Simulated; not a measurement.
# BN: random displacements, part 2 of 2

The task, for BN: see what random moves of the atoms cost.

DFT PBE+D3(BJ), scalar-relativistic, plane waves, PAW. Earlier steps stand in the parts before.

## 9. Point rms move = 0.234 Å

input.yaml

```yaml
crystal:
  lattice:
    - [2.5064381059, 0.0, 0.0]
    - [-1.253219053, 2.1706390727, 0.0]
    - [0.0, 0.0, 6.6168468515]
  atoms:
    - { symbol: B, position: [0.3893482997, 0.6823373082, 0.2661416126] }
    - { symbol: B, position: [0.7187161098, 0.3936346604, 0.7469243036] }
    - { symbol: "N", position: [0.2492400693, 0.7145112535, 0.7481487522] }
    - { symbol: "N", position: [0.6426955212, 0.2095167779, 0.2387853317] }
basis:
  ecutwfc: 420
kpoints:
  mp_grid: { grid: [12, 12, 4] }
hamiltonian:
  xc: pbe
  dispersion: d3bj
scf:
  occupations: { method: gaussian, width: 0.05 }
output:
  forces: true
  stress: true
  eigenvalues: true
```

Command:

```sh
$ dft run input.yaml --threads 2 --pin off --max-ram 5120MiB --backend cpu --events-out ev --progress --plain --runs-dir out
```

What it wrote, cut to the lines that bear on the results:

```text
Warning: RAYON_NUM_THREADS=2 ignored (pool sized by the plan → 2); use --threads N
[...]
Pseudopotentials: kind: paw
Pseudopotential: B, paw, valence charge 3, recommended cutoff 420 eV (normal), B.paw
Pseudopotential: N, paw, valence charge 5, recommended cutoff 420 eV (normal), N.paw
Functional definition: PBE
[...]
Crystal: 4 atoms, lattice volume = 35.999 Å³
Basis set: ecut = 420 eV, 713 PW (Γ), exchange–correlation on 36×36×90 points (8 copies of the dense FFT grid, shifted against one another)
Bands: 12, of which v1, the nominal top of the filled ones, is band 8 counted from 1 (7 counted from 0)
Symmetry: 1 space group operations
Space group: P1 (ITA 1), of the structure as read, at distance tolerance 3.3e-5 Å
k-points: 292 of 576 (time reversal used)
[...]
SCF iter   1: F=—  HF=-1080.120429 eV  |F-HF|=—  |Δ(HF+E_count)|=         —  Δρ=7.46e-3  dr2=9.78e-3  ethr=1.77e-3  ⟨swp⟩=6.5  Hψ=22350  notcnv=0
[...]
SCF iter   7: F=-1080.123295 eV  HF=-1080.123295 eV  |F-HF|=7.85e-9  |Δ(HF+E_count)|=   1.37e-7  Δρ=8.24e-6  dr2=1.56e-8  ethr=6.25e-10  ⟨swp⟩=5.1  Hψ=16664  notcnv=0
[...]
SCF converged after 7 iterations
Free energy (F): -1080.123295 eV
[...]
E sigma→0 (E₀):  -1080.123295 eV
Fermi energy:    7.189329 eV
[...]
--- Forces (eV/Å), atoms counted from 1 ---
  atom   1  B      0.07116479   -20.18029177    -0.31048287
  atom   2  B    -16.40375791    -9.78446366     0.15577729
  atom   3  N     16.40411664     9.76348407    -0.15286328
  atom   4  N     -0.07158677    20.20129452     0.30749362
[...]
--- Stress (GPa, compression-positive) ---
       43.310944      30.772885       0.703056
       30.772831      91.950681     -15.947228
        0.703059     -15.947233      -0.540235
  P = ⅓ Tr σ = 44.9071 GPa (449.071 kbar)
--- Band table (eV; the first three rows and the last of 292) ---
  k-point 0: bands = ["-13.1221", "-12.8082", "-1.7316", "0.0968", "0.3777", "0.8256", "6.1917", "6.2159", "9.6197", "12.9906", "13.1723", "14.8925"]
[...]
```

Run time: 15 s. Hardware: 2 threads of Intel Xeon at 2.50GHz (Skylake/Cascade Lake), shared host; peak memory 0.45 GiB.

## 10. Variant: ecutwfc 300 eV, scf.algorithm density_mixing

Changes to input.yaml since step 9:

```diff
@@ -11,3 +11,3 @@
 basis:
-  ecutwfc: 420
+  ecutwfc: "300 eV"
 kpoints:
@@ -19,5 +19,6 @@
   occupations: { method: gaussian, width: 0.05 }
+  algorithm: density_mixing
 output:
   forces: true
+  eigenvalues: true
   stress: true
-  eigenvalues: true
```

Command:

```sh
$ dft run input.yaml --threads 2 --pin off --max-ram 5120MiB --backend cpu --events-out ev --progress --plain --runs-dir out
```

What it wrote, cut to the lines that bear on the results:

```text
Warning: basis.ecutwfc = 300 eV is below the records' recommended 420 eV, and the density's cutoff is lower with it unless basis.ecutrho_ratio is high enough to keep the records' density cutoff: compare with a run at a higher cutoff
Warning: RAYON_NUM_THREADS=2 ignored (pool sized by the plan → 2); use --threads N
[...]
Pseudopotentials: kind: paw
Pseudopotential: B, paw, valence charge 3, recommended cutoff 420 eV (normal), B.paw
Pseudopotential: N, paw, valence charge 5, recommended cutoff 420 eV (normal), N.paw
Functional definition: PBE
[...]
Crystal: 4 atoms, lattice volume = 35.999 Å³
Basis set: ecut = 300 eV, 427 PW (Γ), exchange–correlation on 30×30×80 points (8 copies of the dense FFT grid, shifted against one another)
Bands: 12, of which v1, the nominal top of the filled ones, is band 8 counted from 1 (7 counted from 0)
Symmetry: 1 space group operations
Space group: P1 (ITA 1), of the structure as read, at distance tolerance 3.3e-5 Å
k-points: 292 of 576 (time reversal used)
[...]
SCF iter   1: F=—  HF=-1079.479327 eV  |F-HF|=—  |Δ(HF+E_count)|=         —  Δρ=1.24e-2  dr2=1.44e-2  ethr=1.77e-3  ⟨swp⟩=6.5  Hψ=21449  notcnv=0
[...]
SCF iter   7: F=-1079.489438 eV  HF=-1079.489438 eV  |F-HF|=9.56e-9  |Δ(HF+E_count)|=   1.15e-7  Δρ=8.84e-6  dr2=2.16e-8  ethr=6.25e-10  ⟨swp⟩=5.0  Hψ=16467  notcnv=0
[...]
SCF converged after 7 iterations
Free energy (F): -1079.489438 eV
[...]
E sigma→0 (E₀):  -1079.489438 eV
Fermi energy:    7.198723 eV
[...]
--- Forces (eV/Å), atoms counted from 1 ---
  atom   1  B      0.05340433   -20.13321477    -0.32808076
  atom   2  B    -16.36192787    -9.65299681     0.15403958
  atom   3  N     16.36220872     9.63554327    -0.14476848
  atom   4  N     -0.05350389    20.15062871     0.31888979
[...]
--- Stress (GPa, compression-positive) ---
       41.982557      30.748247       0.706747
       30.748190      91.118807     -15.909230
        0.706750     -15.909233      -0.601132
  P = ⅓ Tr σ = 44.1667 GPa (441.667 kbar)
--- Band table (eV; the first three rows and the last of 292) ---
  k-point 0: bands = ["-13.1580", "-12.8459", "-1.7215", "0.1093", "0.3991", "0.8427", "6.1952", "6.2233", "9.6046", "12.9971", "13.1866", "14.9067"]
[...]
```

It took 11 s on 2 threads of Intel Xeon at 2.50GHz (Skylake/Cascade Lake), shared host; peak memory 0.39 GiB.

```tsv
run	ending	energy change	pressure (GPa)	gap (eV)	force (eV/Å)	cycles	time
step 9	converged	0	44.9	1.95	20.20	7	15 s
variant	converged	+158.5 meV/atom	44.2	1.95	20.15	7	11 s
```

Changing the cutoff and solver moves the energy by +158.5 meV/atom, and the pressure goes from 44.9 to 44.2 GPa and the largest force goes from 20.20 to 20.15 eV/Å. The lower cutoff gives the higher energy: the smaller basis describes the state less well. The log warns that the cutoff is under what these potentials recommend, so the shift is basis error. The variant is not converged in its settings.

## 11. All points together

Collected from the runs (energy zero: the undisturbed cell):

```tsv
rms move (Å)	ΔE (meV/atom)	largest force (eV/Å)	shortest distance (Å)	pressure (GPa)	gap on the mesh (eV)
0.000	0.0	0.00	1.45	0.0	4.27
0.048	74.1	4.01	1.37	1.5	4.12
0.049	229.2	2.83	1.35	52.6	3.78
0.145	1018.6	17.29	1.17	91.7	2.19
0.234	1312.2	20.20	1.16	44.9	1.95
0.247	666.4	8.53	1.27	9.1	1.25
```

## 12. Results

The summary covers parts 1 to 2.

```
                                                                       quantity                                                                                                      value
                                                                 costliest cell                                                                  1312.2 meV/atom at an rms move of 0.234 Å
                               step 8, run with ecutwfc 250 eV (against step 7)     +619.3 meV/atom; the pressure goes from 9.1 to 13.7 GPa; the gap on the mesh goes from 1.25 to 1.23 eV
step 10, run with ecutwfc 300 eV, scf.algorithm density_mixing (against step 9)  +158.5 meV/atom; the pressure goes from 44.9 to 44.2 GPa; the largest force goes from 20.20 to 20.15 eV/Å
```

What this shows: The cost runs from 74.1 to 1312.2 meV/atom. Energy over the square of the rms move lies between 10.9 and 95.8 eV/Å² per atom; a harmonic solid under isotropic random moves would keep it roughly constant, while strain and close contacts change it. The gap on the mesh stays between 1.25 and 4.27 eV. Where forces pass 15 eV/Å atoms stand far too close, the PAW spheres overlap strongly and those numbers are rough.
